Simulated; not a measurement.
Born–Oppenheimer molecular dynamics of a periodic cell of 19 atoms, Li$_{7}$Cu$_{4}$O$_{8}$ (host Li2CuO2, host structure C2/m, one Li atom removed). It starts from an unrelaxed structure (largest force component 1.36 eV/Å).

All numbers below come from DFT PBE, scalar-relativistic, plane waves, PAW. Settings: accuracy low, cutoff 420 eV, k mesh 2x2x2, fermi-dirac smearing 0.05 eV, no spin polarisation.

* ensemble: NVT, Langevin thermostat
* time step: 1.5 fs
* steps asked: 110
* set temperature: 1500 K
* friction: 0.02 /fs
* seed: 734648

Frames 7.5 fs apart, positions in Å, forces in eV/Å.

Velocities at 0.0 fs (Å/ps):

```
Li -0.81 25.45 2.16
Cu -3.00 3.84 -8.04
O 4.85 0.26 12.32
O 13.84 6.85 5.77
Li -4.55 -16.34 -0.28
Li -19.62 -18.05 22.16
Cu 1.47 -5.20 -0.72
O 15.08 13.78 -2.72
O 2.78 5.62 5.29
Li -14.06 -12.94 4.34
Li 12.15 10.18 11.58
Cu -2.79 -8.72 -0.68
O 4.73 10.40 -1.71
O -7.99 17.46 -11.01
Li -5.51 1.10 6.84
Li -15.72 -14.53 3.56
Cu 3.27 -0.11 -0.32
O -0.23 -8.51 -2.23
O -7.99 5.57 11.21
```

```xyz
19
Lattice="-6.5681 0.0000 0.0000 0.0000 -5.7951 0.0000 -1.2227 0.0000 5.2060" Properties=species:S:1:pos:R:3:forces:R:3 time_fs=0.0 energy_less_start_eV=0.000 T=1421
Li -4.846 -1.449 1.840 0.60 0.00 0.37
Cu 0.000 -1.449 0.000 -0.55 0.00 -0.81
O -2.905 -1.449 1.337 -0.34 0.00 -1.36
O -4.885 -1.449 3.869 -0.54 0.00 0.95
Li -6.229 0.000 3.366 -0.07 -0.07 0.09
Li -1.562 0.000 1.840 -0.26 -0.33 0.29
Cu -3.284 0.000 0.000 0.20 -0.71 -0.30
O -6.189 0.000 1.337 -0.23 0.07 -0.36
O -1.601 0.000 3.869 0.75 0.58 0.92
Li -2.945 -4.346 3.366 -0.05 0.00 0.03
Li -4.846 -4.346 1.840 0.09 0.00 0.01
Cu 0.000 -4.346 0.000 0.05 0.00 -0.40
O -2.905 -4.346 1.337 -0.23 0.00 -0.56
O -4.885 -4.346 3.869 0.16 0.00 0.49
Li -6.229 -2.898 3.366 -0.07 0.07 0.09
Li -1.562 -2.898 1.840 -0.26 0.33 0.29
Cu -3.284 -2.898 0.000 0.20 0.71 -0.30
O -6.189 -2.898 1.337 -0.23 -0.07 -0.36
O -1.601 -2.898 3.869 0.75 -0.58 0.92
19
Lattice="-6.5681 0.0000 0.0000 0.0000 -5.7951 0.0000 -1.2227 0.0000 5.2060" Properties=species:S:1:pos:R:3:forces:R:3 time_fs=7.5 energy_less_start_eV=0.508 T=1146
Li -4.820 -1.268 1.850 0.69 -0.61 0.23
Cu -0.016 -1.431 -0.058 -0.26 0.00 0.78
O -2.871 -1.488 1.388 -0.53 0.03 -1.46
O -4.786 -1.411 3.920 -1.00 -0.22 0.28
Li -6.252 -0.122 3.387 0.10 0.53 0.04
Li -1.688 -0.130 2.031 0.05 -0.10 -0.28
Cu -3.276 -0.026 -0.012 0.44 0.27 0.26
O -6.089 0.086 1.364 -0.67 -0.89 -0.48
O -1.584 0.043 3.923 0.36 0.31 0.17
Li -3.018 -4.422 3.376 0.13 0.33 0.13
Li -4.807 -4.315 1.925 -0.17 0.26 -0.53
Cu -0.025 -4.396 0.002 0.43 1.05 0.44
O -2.857 -4.310 1.317 -0.68 -0.82 -0.53
O -4.953 -4.229 3.791 0.62 -0.66 1.24
Li -6.258 -2.869 3.400 -0.06 -0.10 -0.16
Li -1.634 -2.986 1.815 0.29 0.47 0.47
Cu -3.257 -2.898 -0.013 0.12 0.82 -0.17
O -6.181 -2.979 1.332 -0.54 0.59 -0.65
O -1.653 -2.846 3.947 0.66 -1.26 0.21
19
Lattice="-6.5681 0.0000 0.0000 0.0000 -5.7951 0.0000 -1.2227 0.0000 5.2060" Properties=species:S:1:pos:R:3:forces:R:3 time_fs=15.0 energy_less_start_eV=1.546 T=905
Li -4.733 -1.170 1.934 0.66 -0.80 -0.04
Cu -0.045 -1.422 -0.101 0.07 0.50 1.96
O -2.821 -1.588 1.399 -0.59 0.47 -1.11
O -4.699 -1.373 3.999 -1.41 -0.98 -1.28
Li -6.218 -0.192 3.455 -0.11 0.88 -0.14
Li -1.760 -0.187 2.180 0.10 -0.20 -0.83
Cu -3.279 -0.042 -0.046 0.93 1.61 1.81
O -6.033 0.145 1.429 -0.76 -1.63 -0.57
O -1.579 0.093 3.977 0.09 -0.23 -0.66
Li -3.054 -4.475 3.380 0.08 0.61 0.16
Li -4.858 -4.316 1.951 0.08 0.60 -0.60
Cu -0.036 -4.426 0.011 0.64 1.77 1.44
O -2.829 -4.315 1.303 -1.08 -1.35 -0.63
O -4.990 -4.106 3.781 0.86 -0.95 1.14
Li -6.323 -2.828 3.446 0.04 -0.34 -0.27
Li -1.677 -3.030 1.798 0.76 0.46 0.60
Cu -3.204 -2.889 -0.028 -0.07 0.56 0.23
O -6.194 -3.068 1.299 -0.67 1.03 -0.33
O -1.684 -2.833 4.049 0.37 -2.02 -0.88
19
Lattice="-6.5681 0.0000 0.0000 0.0000 -5.7951 0.0000 -1.2227 0.0000 5.2060" Properties=species:S:1:pos:R:3:forces:R:3 time_fs=22.5 energy_less_start_eV=2.115 T=863
Li -4.604 -1.122 2.109 0.38 -0.65 -0.46
Cu -0.070 -1.428 -0.135 0.12 0.73 2.19
O -2.752 -1.694 1.336 -0.48 1.18 0.00
O -4.654 -1.373 4.047 -1.47 -1.56 -2.35
Li -6.210 -0.142 3.560 -0.14 0.90 -0.52
Li -1.843 -0.211 2.322 0.26 -0.48 -1.65
Cu -3.268 -0.056 -0.072 1.15 2.56 2.91
O -6.042 0.128 1.514 -0.55 -1.38 -0.81
O -1.536 0.143 3.993 -0.22 -0.94 -0.78
Li -3.078 -4.505 3.389 0.01 0.89 0.15
Li -4.904 -4.244 1.914 0.25 0.30 -0.26
Cu -0.047 -4.430 0.023 0.85 1.50 2.48
O -2.864 -4.392 1.276 -0.66 -0.69 -0.39
O -5.011 -4.032 3.803 0.82 -0.90 0.62
Li -6.442 -2.778 3.451 0.65 -0.61 -0.16
Li -1.599 -3.011 1.812 0.30 -0.31 0.30
Cu -3.149 -2.886 -0.035 -0.48 -0.24 0.15
O -6.217 -3.114 1.265 -0.73 1.32 0.22
O -1.682 -2.915 4.121 -0.06 -1.60 -1.63
19
Lattice="-6.5681 0.0000 0.0000 0.0000 -5.7951 0.0000 -1.2227 0.0000 5.2060" Properties=species:S:1:pos:R:3:forces:R:3 time_fs=30.0 energy_less_start_eV=2.014 T=1092
Li -4.469 -1.080 2.184 0.01 -0.46 -0.54
Cu -0.060 -1.433 -0.139 -0.23 0.14 1.23
O -2.684 -1.745 1.301 -0.31 1.57 0.71
O -4.697 -1.404 4.022 -1.08 -0.54 -1.27
Li -6.226 0.007 3.615 0.06 0.59 -0.79
Li -1.891 -0.243 2.315 0.44 -0.39 -1.69
Cu -3.240 -0.064 -0.064 0.86 1.45 2.02
O -6.043 0.068 1.596 -0.41 -0.60 -1.34
O -1.508 0.190 3.925 -0.10 -1.00 0.93
Li -3.071 -4.494 3.424 0.09 0.91 -0.01
Li -4.908 -4.137 1.904 0.38 -0.30 -0.10
Cu -0.053 -4.410 0.067 0.55 -1.24 1.06
O -2.901 -4.469 1.259 -0.36 -0.05 -0.26
O -5.001 -3.981 3.814 0.78 -1.01 0.47
Li -6.453 -2.767 3.429 0.93 -0.42 0.07
Li -1.459 -2.965 1.874 -0.60 -0.60 0.07
Cu -3.116 -2.872 -0.031 -0.77 -0.96 -0.33
O -6.277 -3.162 1.254 -0.20 2.29 0.98
O -1.659 -3.068 4.089 -0.03 0.61 -1.20
19
Lattice="-6.5681 0.0000 0.0000 0.0000 -5.7951 0.0000 -1.2227 0.0000 5.2060" Properties=species:S:1:pos:R:3:forces:R:3 time_fs=37.5 energy_less_start_eV=2.306 T=954
Li -4.377 -1.048 2.205 -0.18 -0.38 -0.51
Cu -0.051 -1.415 -0.154 -0.27 -0.21 0.64
O -2.597 -1.718 1.281 -0.63 0.88 0.16
O -4.802 -1.468 3.955 -0.34 0.80 0.30
Li -6.179 0.223 3.599 -0.15 -0.01 -0.80
Li -1.894 -0.235 2.188 0.82 -0.03 -0.87
Cu -3.225 -0.062 -0.046 0.25 -0.42 0.42
O -6.061 0.010 1.641 -0.30 0.00 -1.77
O -1.452 0.225 3.837 -0.29 -1.20 1.96
Li -3.074 -4.447 3.426 0.32 0.64 -0.14
Li -4.910 -4.104 1.895 0.39 -0.45 -0.17
Cu -0.066 -4.401 0.113 0.33 -3.67 -0.71
O -2.982 -4.522 1.241 -0.05 0.53 0.13
O -4.993 -3.966 3.829 1.22 -1.83 0.26
Li -6.279 -2.833 3.470 -0.24 0.48 -0.04
Li -1.327 -2.940 1.908 -1.88 -0.15 0.52
Cu -3.119 -2.875 -0.038 -0.43 -0.36 0.21
O -6.354 -3.201 1.281 1.27 2.99 1.23
O -1.628 -3.220 4.024 0.16 2.39 -0.80
19
Lattice="-6.5681 0.0000 0.0000 0.0000 -5.7951 0.0000 -1.2227 0.0000 5.2060" Properties=species:S:1:pos:R:3:forces:R:3 time_fs=45.0 energy_less_start_eV=2.371 T=1009
Li -4.307 -1.083 2.158 -0.40 -0.27 -0.14
Cu -0.061 -1.386 -0.180 -0.02 -0.52 0.76
O -2.524 -1.635 1.312 -1.48 -0.61 -1.04
O -4.868 -1.493 3.911 0.30 0.96 0.89
Li -6.150 0.435 3.540 -0.47 -0.85 -0.73
Li -1.830 -0.254 2.051 1.29 0.87 0.29
Cu -3.213 -0.086 -0.026 -0.19 -1.05 -0.66
O -6.094 -0.059 1.611 -0.37 0.61 -1.76
O -1.390 0.211 3.844 -0.65 -1.41 1.56
Li -3.009 -4.359 3.380 -0.05 0.04 -0.20
Li -4.911 -4.087 1.849 0.55 -0.59 -0.03
Cu -0.086 -4.417 0.153 0.64 -2.46 0.14
O -3.058 -4.555 1.215 0.34 1.06 0.75
O -4.990 -4.012 3.850 2.25 -1.94 0.39
Li -6.162 -2.891 3.508 -1.26 1.36 -0.44
Li -1.346 -2.904 2.023 -1.24 -0.04 0.26
Cu -3.122 -2.883 -0.030 -0.09 0.32 0.56
O -6.343 -3.144 1.371 0.50 1.48 -0.38
O -1.584 -3.328 3.957 0.35 3.03 -0.19
19
Lattice="-6.5681 0.0000 0.0000 0.0000 -5.7951 0.0000 -1.2227 0.0000 5.2060" Properties=species:S:1:pos:R:3:forces:R:3 time_fs=52.5 energy_less_start_eV=1.996 T=1089
Li -4.303 -1.141 2.160 -0.30 -0.04 -0.16
Cu -0.067 -1.345 -0.178 0.25 -1.25 1.03
O -2.527 -1.543 1.333 -1.58 -0.96 -1.27
O -4.899 -1.478 3.877 0.52 0.30 1.20
Li -6.140 0.565 3.413 -0.99 -1.50 -0.60
Li -1.636 -0.194 1.935 0.92 0.69 0.58
Cu -3.211 -0.129 -0.035 -0.47 -0.70 -0.89
O -6.108 -0.113 1.558 -0.56 0.89 -1.55
O -1.349 0.149 3.874 -0.63 -0.77 0.84
Li -3.001 -4.275 3.367 -0.21 -0.47 -0.16
Li -4.811 -4.063 1.765 -0.24 -0.33 0.16
Cu -0.081 -4.471 0.180 0.75 -0.43 -0.03
O -3.167 -4.560 1.169 1.33 1.07 1.03
O -4.933 -4.114 3.854 2.15 -0.40 0.55
Li -6.176 -2.927 3.469 -0.53 1.06 -0.24
Li -1.446 -2.893 2.094 -0.27 0.16 -0.37
Cu -3.107 -2.881 -0.018 -0.37 0.35 -0.02
O -6.314 -3.071 1.424 -0.25 0.17 -0.99
O -1.546 -3.339 3.898 0.49 2.14 0.89
19
Lattice="-6.5681 0.0000 0.0000 0.0000 -5.7951 0.0000 -1.2227 0.0000 5.2060" Properties=species:S:1:pos:R:3:forces:R:3 time_fs=60.0 energy_less_start_eV=1.918 T=974
Li -4.300 -1.170 2.147 -0.41 0.07 0.02
Cu -0.065 -1.309 -0.162 0.47 -2.81 1.65
O -2.605 -1.516 1.348 -0.74 -0.21 -1.09
O -4.891 -1.477 3.885 0.52 -0.30 0.79
Li -6.158 0.674 3.207 -0.80 -1.11 0.29
Li -1.415 -0.068 1.835 -0.57 -0.42 0.60
Cu -3.223 -0.175 -0.055 -0.41 0.55 -0.24
O -6.115 -0.119 1.536 -0.28 0.76 -1.38
O -1.352 0.064 3.928 -0.39 0.78 -0.66
Li -2.962 -4.258 3.383 -0.15 -0.67 -0.07
Li -4.704 -4.072 1.704 -1.57 0.24 0.50
Cu -0.069 -4.526 0.192 0.97 1.06 -0.45
O -3.209 -4.538 1.169 2.76 0.22 0.46
O -4.814 -4.225 3.910 0.94 0.04 0.03
Li -6.173 -2.888 3.444 0.01 0.69 -0.04
Li -1.554 -2.875 2.115 0.31 0.32 -0.60
Cu -3.081 -2.868 -0.010 -0.56 -0.01 -0.23
O -6.279 -3.024 1.417 -0.52 -0.38 -0.76
O -1.494 -3.303 3.890 0.43 1.17 1.17
19
Lattice="-6.5681 0.0000 0.0000 0.0000 -5.7951 0.0000 -1.2227 0.0000 5.2060" Properties=species:S:1:pos:R:3:forces:R:3 time_fs=67.5 energy_less_start_eV=2.103 T=1034
Li -4.329 -1.187 2.114 -0.48 0.17 0.12
Cu -0.055 -1.327 -0.138 0.64 -3.29 1.51
O -2.703 -1.583 1.353 -0.25 0.85 -1.04
O -4.803 -1.493 3.866 0.15 -0.56 0.74
Li -6.244 0.693 3.064 -0.13 -0.33 1.39
Li -1.216 0.000 1.685 -2.89 -0.87 1.06
Cu -3.236 -0.184 -0.074 -0.04 0.89 0.27
O -6.123 -0.078 1.476 1.06 0.07 -1.07
O -1.407 0.017 3.939 -0.21 1.22 -1.03
Li -2.922 -4.326 3.440 0.38 -0.52 -0.21
Li -4.638 -4.073 1.733 -1.70 0.37 0.47
Cu -0.066 -4.556 0.198 1.33 2.37 -1.43
O -3.139 -4.519 1.207 2.64 -0.07 -0.16
O -4.715 -4.364 3.914 -0.08 0.46 -0.01
Li -6.197 -2.776 3.423 0.32 0.37 -0.02
Li -1.605 -2.836 2.075 0.45 -0.01 -0.12
Cu -3.066 -2.850 0.006 -0.71 -1.11 -0.91
O -6.268 -2.964 1.374 -0.40 -0.50 -0.36
O -1.409 -3.243 3.920 -0.08 0.50 0.82
19
Lattice="-6.5681 0.0000 0.0000 0.0000 -5.7951 0.0000 -1.2227 0.0000 5.2060" Properties=species:S:1:pos:R:3:forces:R:3 time_fs=75.0 energy_less_start_eV=2.098 T=998
Li -4.319 -1.222 2.097 -0.86 0.36 0.42
Cu -0.066 -1.378 -0.117 0.68 -2.21 0.99
O -2.803 -1.653 1.320 0.41 1.57 -0.30
O -4.741 -1.494 3.887 -0.28 -1.09 0.14
Li -6.289 0.675 3.065 0.02 -0.41 1.41
Li -1.189 0.062 1.597 -3.50 -0.97 1.31
Cu -3.227 -0.204 -0.073 0.28 1.05 0.78
O -6.125 -0.060 1.416 1.35 -0.18 -0.31
O -1.502 0.020 3.938 0.23 0.55 -0.49
Li -2.856 -4.407 3.463 0.48 -0.32 -0.32
Li -4.640 -4.070 1.820 -0.59 0.04 -0.01
Cu -0.094 -4.546 0.207 1.66 2.84 -2.00
O -3.018 -4.521 1.248 1.29 0.11 -0.27
O -4.623 -4.509 3.892 -0.66 1.05 0.02
Li -6.253 -2.676 3.420 0.73 0.47 -0.15
Li -1.597 -2.845 2.042 0.20 0.02 0.04
Cu -3.080 -2.858 0.015 -0.59 -2.22 -1.70
O -6.313 -2.872 1.331 -0.07 -0.72 0.16
O -1.332 -3.164 3.977 -0.77 0.06 0.29
19
Lattice="-6.5681 0.0000 0.0000 0.0000 -5.7951 0.0000 -1.2227 0.0000 5.2060" Properties=species:S:1:pos:R:3:forces:R:3 time_fs=82.5 energy_less_start_eV=1.609 T=1119
Li -4.375 -1.224 2.140 -0.66 0.47 0.14
Cu -0.086 -1.438 -0.096 0.82 -0.76 0.94
O -2.909 -1.651 1.268 0.84 1.76 0.75
O -4.721 -1.544 3.901 -0.41 -0.55 0.04
Li -6.263 0.624 3.125 -0.32 -0.67 0.78
Li -1.404 0.056 1.573 -1.02 -0.89 1.17
Cu -3.223 -0.216 -0.055 0.26 0.89 0.33
O -6.117 -0.077 1.324 -0.24 -0.24 0.73
O -1.538 -0.004 3.929 0.51 0.33 -0.17
Li -2.770 -4.445 3.430 0.06 -0.13 -0.30
Li -4.698 -4.037 1.906 0.33 -0.18 -0.43
Cu -0.140 -4.528 0.210 1.66 2.11 -1.87
O -2.847 -4.552 1.294 -0.25 0.65 -0.39
O -4.576 -4.583 3.866 -0.68 1.25 0.10
Li -6.202 -2.581 3.462 0.13 0.15 -0.25
Li -1.528 -2.803 1.963 -0.32 0.01 0.35
Cu -3.117 -2.871 0.018 -0.13 -3.20 -1.91
O -6.359 -2.861 1.294 0.38 -0.63 0.84
O -1.286 -3.080 4.072 -0.95 -0.37 -0.85
```

Of the whole run (165 fs, mean temperature of the second half 1066 K): The mean temperature of the second half is 29 % below the set value. A run of 0.17 ps of so small a system gives no equilibrium averages. Limits of this set-up: coarse k mesh, odd electron count without spin, low accuracy level.

Time of the run: 18 min on 1 thread of Arm Neoverse V1, on a shared host, peak memory 0.58 GiB.
